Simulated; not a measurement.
# Ta: energies, forces and stress near the listed structure

A set of self-consistent runs on Ta under random distortions, swapped elements, to map its energy surface near the listed cell.

Computed with an electronic-structure code (DFT PBE, scalar-relativistic, plane waves, PAW, unless a step's input says otherwise).

1 further run of the same task is left out (set aside as unsound or not needed).

## 1. The starting structure

The structure is cubic, space group Im-3m (No. 229). The conventional cell has a = 3.303 Å, b = 3.303 Å, c = 3.303 Å, α = 90.00°, β = 90.00°, γ = 90.00°. Around Ta (site symmetry m-3m) lie 8 Ta at 2.86 Å.

As a file:

```cif
data_structure
_symmetry_space_group_name_H-M 'P 1'
_symmetry_Int_Tables_number 1
_cell_length_a 2.8601
_cell_length_b 2.8601
_cell_length_c 2.8601
_cell_angle_alpha 109.471
_cell_angle_beta 109.471
_cell_angle_gamma 109.471
_cell_volume 18.01
loop_
_atom_site_label
_atom_site_type_symbol
_atom_site_fract_x
_atom_site_fract_y
_atom_site_fract_z
_atom_site_occupancy
Ta1 Ta 0.00000 0.00000 0.00000 1
```

The structure comes from the Crystallography Open Database.

## 2. A random distortion, cell strained

The change: strain xx, yy, zz, yz, xz, xy = -4.0, -4.0, -1.0, -0.9, +0.1, -1.1 %.

Contents of input.yaml:

```yaml
crystal:
  lattice:
    - [-1.6023855992, 1.5878873608, 1.618089272]
    - [1.605622108, -1.6183699896, 1.6518084096]
    - [1.5660574392, 1.5820418296, -1.6485719008]
  atoms:
    - { symbol: Ta, position: [0.0, 0.0, 0.0] }
basis:
  ecutwfc: 420
kpoints:
  mp_grid: { grid: [16, 16, 16] }
hamiltonian:
  xc: pbe
scf:
  occupations: { method: gaussian, width: 0.1 }
output:
  forces: true
  stress: true
  eigenvalues: true
```

Started as:

```
> dft run input.yaml --threads 1 --pin off --max-ram 1331MiB --backend cpu --events-out ev --progress --plain --runs-dir out
```

Output, cut to the lines that bear on the results:

```text
Warning: RAYON_NUM_THREADS=1 ignored (pool sized by the plan → 1); use --threads N
[...]
Pseudopotentials: kind: paw
Pseudopotential: Ta, paw, valence charge 13, recommended cutoff 420 eV (normal), Ta.paw
Functional definition: PBE
[...]
Crystal: 1 atoms, lattice volume = 16.434 Å³
Basis set: ecut = 420 eV, 323 PW (Γ), exchange–correlation on 40×40×40 points (8 copies of the dense FFT grid, shifted against one another)
Bands: 11, of which v1, the nominal top of the filled ones, is band 7 counted from 1 (6 counted from 0)
Symmetry: 2 space group operations
Space group: P-1 (ITA 2), of the structure as read, at distance tolerance 2.5e-5 Å
k-points: 2052 of 4096
[...]
SCF iter   1: F=—  HF=-9932.108118 eV  |F-HF|=—  |Δ(HF+E_count)|=         —  Δρ=3.28e-3  dr2=9.97e-4  ethr=1.77e-3  ⟨swp⟩=5.2  Hψ=126529  notcnv=0
[...]
SCF iter   6: F=-9932.107575 eV  HF=-9932.107575 eV  |F-HF|=2.91e-11  |Δ(HF+E_count)|=  1.27e-10  Δρ=6.26e-7  dr2=4.42e-11  ethr=2.12e-11  ⟨swp⟩=2.4  Hψ=72570  notcnv=0
[...]
SCF converged after 6 iterations
Free energy (F): -9932.107575 eV
[...]
E sigma→0 (E₀):  -9932.104418 eV
Entropy (-TS):   -0.006315 eV (-6.315 meV/atom)
Fermi energy:    20.665739 eV
[...]
--- Forces (eV/Å), atoms counted from 1 ---
  atom   1  Ta     0.00000000     0.00000000     0.00000000
[...]
--- Stress (GPa, compression-positive) ---
       26.784435       1.727774      -0.252018
        1.727774      26.666223       1.801373
       -0.252018       1.801373      22.959219
  P = ⅓ Tr σ = 25.4700 GPa (254.700 kbar)
--- Band table (eV; the first three rows and the last of 2052) ---
  k-point 0: bands = ["-46.1878", "-12.0419", "-11.9929", "-11.9417", "12.4314", "21.0265", "21.3905", "21.7430", "24.6998", "25.3146", "35.2349"]
[...]
```

Wall time 48 s (1 thread of an x86-64 CPU, shared host); peak memory 0.68 GiB.

## 3. Substitution of an element, cell strained: Ta → Hf, first probe

Against the listed cell: Hf takes all sites of Ta, and lengths are scaled by 1.018 as a first guess of the size; strain xx, yy, zz, yz, xz, xy = -3.0, -3.0, -3.0, +0.0, +0.0, +0.0 %.

Contents of input.yaml:

```yaml
crystal:
  lattice:
    - [-1.6305117543, 1.6305117543, 1.6305117543]
    - [1.6305117543, -1.6305117543, 1.6305117543]
    - [1.6305117543, 1.6305117543, -1.6305117543]
  atoms:
    - { symbol: Hf, position: [0.0, 0.0, 0.0] }
basis:
  ecutwfc: 420
kpoints:
  mp_grid: { grid: [8, 8, 8] }
hamiltonian:
  xc: pbe
scf:
  occupations: { method: gaussian, width: 0.1 }
output:
  forces: true
  stress: true
  eigenvalues: true
```

Started as:

```
> dft run input.yaml --threads 1 --pin off --max-ram 1331MiB --backend cpu --events-out ev --progress --plain --runs-dir out
```

Output, cut to the lines that bear on the results:

```text
Warning: RAYON_NUM_THREADS=1 ignored (pool sized by the plan → 1); use --threads N
[...]
[... 1 set-up line as earlier in the session ...]
Pseudopotential: Hf, paw, valence charge 26, recommended cutoff 420 eV (normal), Hf.paw
[... 1 set-up line as earlier in the session ...]
[...]
Crystal: 1 atoms, lattice volume = 17.339 Å³
Basis set: ecut = 420 eV, 321 PW (Γ), exchange–correlation on 40×40×40 points (8 copies of the dense FFT grid, shifted against one another)
Bands: 17, of which v1, the nominal top of the filled ones, is band 13 counted from 1 (12 counted from 0)
Symmetry: 48 space group operations
Space group: Im-3m (ITA 229), of the structure as read, at distance tolerance 2.6e-5 Å
k-points: 29 of 512
[...]
SCF iter   1: F=—  HF=-15720.686028 eV  |F-HF|=—  |Δ(HF+E_count)|=         —  Δρ=3.48e-3  dr2=9.55e-4  ethr=1.77e-3  ⟨swp⟩=5.4  Hψ=2200  notcnv=0
[...]
SCF iter   6: F=-15720.685084 eV  HF=-15720.685084 eV  |F-HF|=1.44e-8  |Δ(HF+E_count)|=   4.17e-8  Δρ=1.63e-5  dr2=2.65e-8  ethr=3.85e-10  ⟨swp⟩=5.9  Hψ=2150  notcnv=0
[...]
SCF converged after 6 iterations
Free energy (F): -15720.685084 eV
[...]
E sigma→0 (E₀):  -15720.679777 eV
Entropy (-TS):   -0.010615 eV (-10.615 meV/atom)
Fermi energy:    25.798658 eV
[...]
--- Forces (eV/Å), atoms counted from 1 ---
  atom   1  Hf     0.00000000     0.00000000    -0.00000000
[...]
--- Stress (GPa, compression-positive) ---
       39.485663       0.000000       0.000000
       -0.000000      39.485663       0.000000
       -0.000000      -0.000000      39.485663
  P = ⅓ Tr σ = 39.4857 GPa (394.857 kbar)
--- Band table (eV; the first three rows and the last of 29) ---
  k-point 0: bands = ["-35.2743", "-3.1563", "-3.1563", "-3.1563", "14.8342", "14.8342", "14.8342", "14.9915", "14.9915", "14.9915", "15.0554", "18.0180", "27.3982", "27.3982", "27.3982", "30.9700", "30.9700"]
[...]
```

Wall time 2 s (1 thread of an x86-64 CPU, shared host); peak memory 0.29 GiB.

## 4. Substitution of an element, cell strained: Ta → Hf

Edit input.yaml of step 3 so:

```diff
@@ -10,3 +10,3 @@
 kpoints:
-  mp_grid: { grid: [8, 8, 8] }
+  mp_grid: { grid: [18, 18, 18] }
 hamiltonian:
@@ -19 +19,2 @@
   eigenvalues: true
+  populations: true
```

Started as:

```
> dft run input.yaml --threads 1 --pin off --max-ram 1331MiB --backend cpu --events-out ev --progress --plain --runs-dir out
```

Output, cut to the lines that bear on the results:

```text
Warning: RAYON_NUM_THREADS=1 ignored (pool sized by the plan → 1); use --threads N
[...]
[... 3 set-up lines as earlier in the session ...]
[...]
Crystal: 1 atoms, lattice volume = 17.339 Å³
Basis set: ecut = 420 eV, 321 PW (Γ), exchange–correlation on 40×40×40 points (8 copies of the dense FFT grid, shifted against one another)
Bands: 17, of which v1, the nominal top of the filled ones, is band 13 counted from 1 (12 counted from 0)
[... 2 set-up lines as earlier in the session ...]
k-points: 195 of 5832
[...]
SCF iter   1: F=—  HF=-15720.704445 eV  |F-HF|=—  |Δ(HF+E_count)|=         —  Δρ=3.60e-3  dr2=9.56e-4  ethr=1.77e-3  ⟨swp⟩=5.3  Hψ=14984  notcnv=0
[...]
SCF iter   6: F=-15720.703466 eV  HF=-15720.703466 eV  |F-HF|=3.81e-8  |Δ(HF+E_count)|=   2.96e-7  Δρ=1.70e-5  dr2=3.24e-8  ethr=3.85e-10  ⟨swp⟩=6.1  Hψ=15343  notcnv=0
[...]
SCF converged after 6 iterations
Free energy (F): -15720.703466 eV
[...]
E sigma→0 (E₀):  -15720.700825 eV
Entropy (-TS):   -0.005283 eV (-5.283 meV/atom)
Fermi energy:    25.765956 eV
[...]
--- Forces (eV/Å), atoms counted from 1 ---
  atom   1  Hf     0.00000000     0.00000000    -0.00000000
[...]
--- Stress (GPa, compression-positive) ---
       37.142263      -0.000000      -0.000000
        0.000000      37.142263      -0.000000
       -0.000000       0.000000      37.142263
  P = ⅓ Tr σ = 37.1423 GPa (371.423 kbar)
--- Band table (eV; the first three rows and the last of 195) ---
  k-point 0: bands = ["-35.2685", "-3.1507", "-3.1507", "-3.1507", "14.8361", "14.8361", "14.8361", "14.9945", "14.9945", "14.9945", "15.0561", "18.0202", "27.4017", "27.4017", "27.4017", "30.9723", "30.9723"]
[...]
--- Löwdin populations: 1 site ---
  site symbol       q [e]
     0     Hf     25.9727
  spilling = 0.001052 (of n_electrons = 26.000000)
```

It took 8.6 s on 1 thread of an x86-64 CPU, shared host; peak memory 0.35 GiB.

Per atom:

```csv
atom,Löwdin electrons
Hf1,25.97
```

## 5. All points side by side

| step | case | energy (meV/atom) | pressure (GPa) | largest force (eV/Å) | gap on the mesh (eV) |
| --- | --- | --- | --- | --- | --- |
| 2 | a random distortion, cell strained | +0.0 | 25.5 | 0.00 | 0.00 |
| 4 | substitution of an element, cell strained: Ta → Hf | n/a | 37.1 | 0.00 | 0.00 |

Energies are counted from step 2, with the smearing taken to zero. Other atoms or functionals have another zero of energy (n/a). A gap of 0.00 means none on the mesh at this level.

In words: With one atom in the cell, moving it shifts the whole crystal, so no force arises from that. The runs treat Hf, Ta without spin-orbit coupling.
